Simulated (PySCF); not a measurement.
# 3-hydroxy-1-fluorobenzene: NMR shifts

What NMR shifts should 3-hydroxy-1-fluorobenzene (`Oc1cccc(F)c1`) show?

Programs: PySCF 2.14.0, with density-fitted response routines of our own. Each step states its level of theory. These are calculated values for one molecule in the gas phase, unless marked as measured. Atoms count from 0, in the outputs and in this text.

## (1) The starting structure

13 atoms, charge 0, multiplicity 1; geometry from: GFN2-xTB.

Bonds of the start (Å): O0–C1 1.36, C1–C2 1.39, C2–C3 1.38, C3–C4 1.39, C4–C5 1.38, C5–F6 1.35, C5–C7 1.38, C7–C1 1.39, O0–H8 0.97, C2–H9 1.08, C3–H10 1.08, C4–H11 1.08, C7–H12 1.08.

## (2) NMR shieldings: PBE0/pcSseg-1

Job settings and geometry (Å):

```
{"job": {"kind": "nmr", "xc": "PBE0", "basis": "pcSseg-1"}, "charge": 0, "multiplicity": 1}
O      2.477870    -0.315850     0.002532
C      1.130698    -0.165488     0.000442
C      0.338141    -1.311351     0.013651
C     -1.038138    -1.201733     0.012303
C     -1.652460     0.040215    -0.000977
C     -0.849617     1.163832    -0.015076
F     -1.425049     2.384921    -0.030046
C      0.530690     1.088254    -0.014648
H      2.909913     0.546997    -0.008322
H      0.823947    -2.273324     0.025960
H     -1.643574    -2.094634     0.021867
H     -2.724992     0.143438    -0.000512
H      1.118181     1.995210    -0.024901
```

Method: GIAO PBE0/pcSseg-1 NMR shielding, non-relativistic, gas phase.

Command:

```sh
$ OMP_NUM_THREADS=1 python probes_run.py task.json out
```

One launch serves the whole session: the jobs run in the order shown.

What will the session give for the following? 13C shifts against TMS (PBE0/pcSseg-1); 1H shifts against TMS (PBE0/pcSseg-1); 17O shifts against H2O (PBE0/pcSseg-1); 19F shifts against CFCl3 (PBE0/pcSseg-1). Wanted: 13C shifts against TMS; 1H shifts against TMS; 17O shifts against H2O; 19F shifts against CFCl3.

As calculated:

| quantity | value |
| --- | --- |
| 13C shifts against TMS (PBE0/pcSseg-1) | 173.6, 164.9, 136.7, 115.3, 112.1, 105.8 ppm |
| 1H shifts against TMS (PBE0/pcSseg-1) | 7.54, 6.93, 6.84, 6.46, 4.38 ppm |
| 17O shifts against H2O (PBE0/pcSseg-1) | 129.1 ppm |
| 19F shifts against CFCl3 (PBE0/pcSseg-1) | -114.4 ppm |
| measured, and computed on the same scale | F6 δ -112.2, -114.4 ppm |

In words: At PBE0/pcSseg-1: The largest span, 235 ppm, is at C3, where the paramagnetic term is -204 ppm. The one measured 19F shift is missed by -2.2 ppm (computed less measured, unscaled). Vibration, temperature and solvent are missing from the calculation, and it holds one conformer, so part of the miss against the measured shifts is not the functional's. NICS(1)zz of -26 ppm above the planar ring from C1 marks a diatropic (aromatic) ring current.

**Sources of the measured values.**

From G. Saielli, R. Bini, A. Bagno, Computational 19F NMR. 2. Organic compounds, RSC Adv. 2014, ESI (exp. from Berger-Braun-Kalinowski 1994 and Everett 1995): 19F shift of F6 against CFCl3 (phase not stated) -112.2 ppm.

Run time: the PBE0/pcSseg-1 NMR shielding run behind this (13 atoms in its input) took 17 s of wall time on one thread (processor not recorded).
